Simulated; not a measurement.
# SiC: random displacements, part 2 of 2

Aim: for SiC, compute energies and forces of randomly disturbed cells.

DFT PBE, scalar-relativistic, plane waves, PAW. Earlier steps stand in the parts before.

**8. Changed: preconditioner none**

The COD entry's cell or inner coordinates are ideal or old and differ from later refinements, so a difference from it is no clean test against experiment.

input.yaml reads:

```yaml
crystal:
  lattice:
    - [4.4252310565, -0.1321582692, -0.0467342995]
    - [0.1321582692, -4.4188150948, 0.0759088134]
    - [0.0467342995, 0.0759088134, -4.3990487619]
  atoms:
    - { symbol: Si, position: [0.0098540085, -0.0112456279, -0.0224057886] }
    - { symbol: Si, position: [0.4982109449, 0.4991793677, -0.0175590083] }
    - { symbol: Si, position: [0.5292471019, 0.0073634199, 0.5323419674] }
    - { symbol: Si, position: [-0.0052659468, 0.4941379685, 0.5132678609] }
    - { symbol: C, position: [0.7541830481, 0.7548969073, 0.7494582514] }
    - { symbol: C, position: [0.232303124, 0.2575966732, 0.7596884359] }
    - { symbol: C, position: [0.2151887849, 0.7406747342, 0.2387048213] }
    - { symbol: C, position: [0.7662789346, 0.257396557, 0.2465034602] }
basis:
  ecutwfc: 420
kpoints:
  mp_grid: { grid: [6, 6, 6] }
hamiltonian:
  xc: pbe
scf:
  occupations: { method: gaussian, width: 0.05 }
  mixing: { preconditioner: none }
output:
  forces: true
  eigenvalues: true
  stress: true
```

On the command line:

```sh
$ dft run input.yaml --threads 1 --pin off --max-ram 2560MiB --backend cpu --events-out ev --progress --plain --runs-dir out
```

Output (excerpt; [...] marks lines left out):

```text
Warning: RAYON_NUM_THREADS=1 ignored (pool sized by the plan → 1); use --threads N
[...]
Pseudopotentials: kind: paw
Pseudopotential: Si, paw, valence charge 4, recommended cutoff 420 eV (normal), Si.paw
Pseudopotential: C, paw, valence charge 4, recommended cutoff 420 eV (normal), C.paw
Functional definition: PBE
[...]
Crystal: 8 atoms, lattice volume = 85.907 Å³
Basis set: ecut = 420 eV, 1697 PW (Γ), exchange–correlation on 60×60×60 points (8 copies of the dense FFT grid, shifted against one another)
Bands: 24, of which v1, the nominal top of the filled ones, is band 16 counted from 1 (15 counted from 0)
Symmetry: 1 space group operations
Space group: P1 (ITA 1), of the structure as read, at distance tolerance 4.4e-5 Å
k-points: 112 of 216 (time reversal used)
[...]
SCF converged after 7 iterations
Free energy (F): -3546.926625 eV
[...]
E sigma→0 (E₀):  -3546.926562 eV
Entropy (-TS):   -0.000127 eV (-0.016 meV/atom)
Fermi energy:    9.581296 eV
[...]
--- Forces (eV/Å), atoms counted from 1 ---
  atom   1  Si    -0.67370763    -1.00282108    -2.75939865
  atom   2  Si    -0.36110228    -0.31684408    -2.77629331
  atom   3  Si    -2.74918138    -0.96640765     4.20808179
  atom   4  Si     0.69779706    -0.26242167     3.19694424
  atom   5  C     -0.48090204     0.90109248    -1.17936953
  atom   6  C      2.13559639     0.85055040     0.66929071
  atom   7  C      2.87930025     0.08303338    -1.12639832
  atom   8  C     -1.44774886     0.71381070    -0.23287826
[...]
--- Stress (GPa, compression-positive) ---
       -1.233290      12.993098       0.347304
       12.993095       1.794960       5.947577
        0.347305       5.947578      -1.513381
  P = ⅓ Tr σ = -0.3172 GPa (-3.172 kbar)
--- Band table (eV; the first three rows and the last of 112) ---
[... band rows left out ...]
[...]
```

Run time: 19 s. Hardware: 1 thread of Arm Neoverse V2, shared host; peak memory 0.42 GiB.

| run | ending | energy change | pressure (GPa) | gap (eV) | force (eV/Å) | cycles | time |
| --- | --- | --- | --- | --- | --- | --- | --- |
| step 7 | converged | 0 | -0.3 | 0.10 | 5.12 | 6 | 18 s |
| variant | converged | 0.0 meV/atom | -0.3 | 0.10 | 5.12 | 7 | 19 s |

The changed mixing doesn't alter the result here (within 0.5 meV/atom). Cost: 7 SCF cycles against 6.

**9. rms move = 0.172 Å**

input.yaml reads:

```yaml
crystal:
  lattice:
    - [4.2035514802, 0.196390489, 0.2515661027]
    - [-0.196390489, -4.4021619573, -0.0821817704]
    - [-0.2515661027, -0.0821817704, -4.4750780527]
  atoms:
    - { symbol: Si, position: [0.0263734016, 0.0280292429, 0.0001296218] }
    - { symbol: Si, position: [0.5346020673, 0.4699540022, 0.0055278941] }
    - { symbol: Si, position: [0.5016067958, 0.0171660556, 0.5233451801] }
    - { symbol: Si, position: [-0.0154640501, 0.5184361791, 0.5042922635] }
    - { symbol: C, position: [0.7380546377, 0.7921510717, 0.7456083766] }
    - { symbol: C, position: [0.2546917362, 0.2310707305, 0.7145120974] }
    - { symbol: C, position: [0.2544706641, 0.7231934258, 0.2503455673] }
    - { symbol: C, position: [0.7056647474, 0.2199992923, 0.2562389992] }
basis:
  ecutwfc: 420
kpoints:
  mp_grid: { grid: [6, 6, 6] }
hamiltonian:
  xc: pbe
scf:
  occupations: { method: gaussian, width: 0.05 }
output:
  forces: true
  stress: true
  eigenvalues: true
```

On the command line:

```sh
$ dft run input.yaml --threads 1 --pin off --max-ram 2560MiB --backend cpu --events-out ev --progress --plain --runs-dir out
```

Output (excerpt; [...] marks lines left out):

```text
Warning: RAYON_NUM_THREADS=1 ignored (pool sized by the plan → 1); use --threads N
[...]
Pseudopotentials: kind: paw
Pseudopotential: Si, paw, valence charge 4, recommended cutoff 420 eV (normal), Si.paw
Pseudopotential: C, paw, valence charge 4, recommended cutoff 420 eV (normal), C.paw
Functional definition: PBE
[...]
Crystal: 8 atoms, lattice volume = 82.339 Å³
Basis set: ecut = 420 eV, 1615 PW (Γ), exchange–correlation on 60×60×60 points (8 copies of the dense FFT grid, shifted against one another)
Bands: 24, of which v1, the nominal top of the filled ones, is band 16 counted from 1 (15 counted from 0)
Symmetry: 1 space group operations
Space group: P1 (ITA 1), of the structure as read, at distance tolerance 4.4e-5 Å
k-points: 112 of 216 (time reversal used)
[...]
SCF converged after 6 iterations
Free energy (F): -3544.512139 eV
[...]
E sigma→0 (E₀):  -3544.512113 eV
Entropy (-TS):   -0.000051 eV (-0.006 meV/atom)
Fermi energy:    10.369861 eV
[...]
--- Forces (eV/Å), atoms counted from 1 ---
  atom   1  Si    -0.67495465     2.72869039    -1.25886204
  atom   2  Si    -3.46688867    -4.50773832     2.50446557
  atom   3  Si    -3.20073939     2.26350781     2.93979120
  atom   4  Si     0.41320115     0.37964157     0.62672104
  atom   5  C      2.84099534     4.97582608    -3.02756186
  atom   6  C     -0.84832226    -3.10621772    -2.51093786
  atom   7  C     -0.32206769    -1.45835373     0.56555302
  atom   8  C      5.25869814    -1.27541648     0.16077059
[...]
--- Stress (GPa, compression-positive) ---
       19.285720     -13.196934     -23.306155
      -13.196931       7.679464     -17.778419
      -23.306159     -17.778410       9.229481
  P = ⅓ Tr σ = 12.0649 GPa (120.649 kbar)
--- Band table (eV; the first three rows and the last of 112) ---
[... band rows left out ...]
[...]
```

It took 18 s on 1 thread of Arm Neoverse V2, shared host; peak memory 0.41 GiB.

**10. Changed: chi_scale 0.3**

input.yaml, as its differences from that of step 9:

```diff
@@ -22,5 +22,6 @@
   occupations: { method: gaussian, width: 0.05 }
+  initial_density: { chi_scale: 0.3 }
 output:
   forces: true
+  eigenvalues: true
   stress: true
-  eigenvalues: true
```

On the command line:

```sh
$ dft run input.yaml --threads 1 --pin off --max-ram 2560MiB --backend cpu --events-out ev --progress --plain --runs-dir out
```

Output (excerpt; [...] marks lines left out):

```text
Warning: RAYON_NUM_THREADS=1 ignored (pool sized by the plan → 1); use --threads N
[...]
Pseudopotentials: kind: paw
Pseudopotential: Si, paw, valence charge 4, recommended cutoff 420 eV (normal), Si.paw
Pseudopotential: C, paw, valence charge 4, recommended cutoff 420 eV (normal), C.paw
Functional definition: PBE
[...]
Crystal: 8 atoms, lattice volume = 82.339 Å³
Basis set: ecut = 420 eV, 1615 PW (Γ), exchange–correlation on 60×60×60 points (8 copies of the dense FFT grid, shifted against one another)
Bands: 24, of which v1, the nominal top of the filled ones, is band 16 counted from 1 (15 counted from 0)
Symmetry: 1 space group operations
Space group: P1 (ITA 1), of the structure as read, at distance tolerance 4.4e-5 Å
k-points: 112 of 216 (time reversal used)
[...]
SCF converged after 8 iterations
Free energy (F): -3544.512139 eV
[...]
E sigma→0 (E₀):  -3544.512113 eV
Entropy (-TS):   -0.000051 eV (-0.006 meV/atom)
Fermi energy:    10.369863 eV
[...]
--- Forces (eV/Å), atoms counted from 1 ---
  atom   1  Si    -0.67499720     2.72863187    -1.25884259
  atom   2  Si    -3.46687342    -4.50772506     2.50452393
  atom   3  Si    -3.20073442     2.26342507     2.93981492
  atom   4  Si     0.41315792     0.37973424     0.62667332
  atom   5  C      2.84113516     4.97595674    -3.02767481
  atom   6  C     -0.84843895    -3.10635021    -2.51095372
  atom   7  C     -0.32210853    -1.45827782     0.56562089
  atom   8  C      5.25886593    -1.27540812     0.16080081
[...]
--- Stress (GPa, compression-positive) ---
       19.286021     -13.196713     -23.306080
      -13.196711       7.679890     -17.778496
      -23.306081     -17.778487       9.229875
  P = ⅓ Tr σ = 12.0653 GPa (120.653 kbar)
--- Band table (eV; the first three rows and the last of 112) ---
[... band rows left out ...]
[...]
```

Wall time 22 s (1 thread of Arm Neoverse V2, shared host); peak memory 0.4 GiB.

| run | ending | energy change | pressure (GPa) | gap (eV) | force (eV/Å) | cycles | time |
| --- | --- | --- | --- | --- | --- | --- | --- |
| step 9 | converged | 0 | 12.1 | 0.14 | 6.48 | 6 | 18 s |
| variant | converged | 0.0 meV/atom | 12.1 | 0.14 | 6.48 | 8 | 22 s |

Same state: the changed start leaves the energy within 0.5 meV/atom. Cost: 8 SCF cycles against 6.

**11. Point rms move = 0.290 Å**

input.yaml reads:

```yaml
crystal:
  lattice:
    - [4.3797281854, 0.0, 0.0]
    - [0.0, -4.3797281854, 0.0]
    - [0.0, 0.0, -4.3797281854]
  atoms:
    - { symbol: Si, position: [-0.0263851336, -0.0014754744, -0.0688725164] }
    - { symbol: Si, position: [0.4702718907, 0.5195142932, -0.0602601298] }
    - { symbol: Si, position: [0.5375729563, -0.0207385289, 0.4971734707] }
    - { symbol: Si, position: [0.029269862, 0.5492728017, 0.471250161] }
    - { symbol: C, position: [0.798185601, 0.7165678775, 0.7181523555] }
    - { symbol: C, position: [0.2261182132, 0.2341316011, 0.7949714227] }
    - { symbol: C, position: [0.2269335105, 0.7472206521, 0.3241304582] }
    - { symbol: C, position: [0.7380330999, 0.2555067776, 0.3234547782] }
basis:
  ecutwfc: 420
kpoints:
  mp_grid: { grid: [6, 6, 6] }
hamiltonian:
  xc: pbe
scf:
  occupations: { method: gaussian, width: 0.05 }
output:
  forces: true
  stress: true
  eigenvalues: true
```

On the command line:

```sh
$ dft run input.yaml --threads 1 --pin off --max-ram 2560MiB --backend cpu --events-out ev --progress --plain --runs-dir out
```

Output (excerpt; [...] marks lines left out):

```text
Warning: RAYON_NUM_THREADS=1 ignored (pool sized by the plan → 1); use --threads N
[...]
Pseudopotentials: kind: paw
Pseudopotential: Si, paw, valence charge 4, recommended cutoff 420 eV (normal), Si.paw
Pseudopotential: C, paw, valence charge 4, recommended cutoff 420 eV (normal), C.paw
Functional definition: PBE
[...]
Crystal: 8 atoms, lattice volume = 84.012 Å³
Basis set: ecut = 420 eV, 1647 PW (Γ), exchange–correlation on 60×60×60 points (8 copies of the dense FFT grid, shifted against one another)
Bands: 24, of which v1, the nominal top of the filled ones, is band 16 counted from 1 (15 counted from 0)
Symmetry: 1 space group operations
Space group: P1 (ITA 1), of the structure as read, at distance tolerance 4.4e-5 Å
k-points: 112 of 216 (time reversal used)
[...]
SCF converged after 7 iterations
Free energy (F): -3537.476699 eV
[...]
E sigma→0 (E₀):  -3537.476400 eV
Entropy (-TS):   -0.000598 eV (-0.075 meV/atom)
Fermi energy:    10.013204 eV
[...]
--- Forces (eV/Å), atoms counted from 1 ---
  atom   1  Si    -1.58010976     0.25329644    -7.70167516
  atom   2  Si     1.46327812     0.99818646    -4.80898350
  atom   3  Si    -3.99400402     0.55065105    -1.18543678
  atom   4  Si   -13.21209960    20.59242656    -8.34369990
  atom   5  C     -6.67843945    -1.85229402    -3.89176725
  atom   6  C      4.47387018    -2.74293719     4.40103209
  atom   7  C     17.15949303   -15.15675720    15.41665557
  atom   8  C      2.36802059    -2.64261206     6.11393041
[...]
--- Stress (GPa, compression-positive) ---
       41.466479     -32.284857      24.622213
      -32.284870      43.123562     -16.327159
       24.622230     -16.327157      19.708148
  P = ⅓ Tr σ = 34.7661 GPa (347.661 kbar)
--- Band table (eV; the first three rows and the last of 112) ---
[... band rows left out ...]
[...]
```

Run time: 19 s. Hardware: 1 thread of Arm Neoverse V2, shared host; peak memory 0.42 GiB.

**12. All points together**

Collected from the runs (energy zero: the undisturbed cell):

| rms move (Å) | ΔE (meV/atom) | largest force (eV/Å) | shortest distance (Å) | pressure (GPa) | gap on the mesh (eV) |
| --- | --- | --- | --- | --- | --- |
| 0.000 | 0.0 | 0.00 | 1.90 | 0.0 | 1.37 |
| 0.094 | 262.1 | 7.21 | 1.62 | 26.9 | 0.24 |
| 0.115 | 214.3 | 5.12 | 1.77 | -0.3 | 0.10 |
| 0.172 | 516.1 | 6.48 | 1.69 | 12.1 | 0.14 |
| 0.290 | 1395.5 | 27.60 | 1.38 | 34.8 | 0.00 |
| 0.461 | 3804.9 | 68.93 | 1.18 | 86.1 | 0.00 |

Where the gap reads zero, the mesh chosen for the insulator is on the coarse side.

**13. Outcome**

This closing draws on all 2 parts.

| quantity | value |
| --- | --- |
| costliest cell | 3804.9 meV/atom at an rms move of 0.461 Å |
| step 5, run with occupations.width 0.15, preconditioner none (against step 4) | -0.1 meV/atom |
| step 8, run with preconditioner none (against step 7) | 0.0 meV/atom |
| step 10, run with chi_scale 0.3 (against step 9) | 0.0 meV/atom |

What this shows: The cost runs from 214.3 to 3804.9 meV/atom. Energy over the square of the rms move lies between 16.3 and 29.9 eV/Å² per atom; a harmonic solid under isotropic random moves would keep it roughly constant, while strain and close contacts change it. The gap on the mesh, 1.37 eV at the start, reads zero at rms move = 0.290. Where forces pass 15 eV/Å atoms stand far too close, the PAW spheres overlap strongly and those numbers are rough.
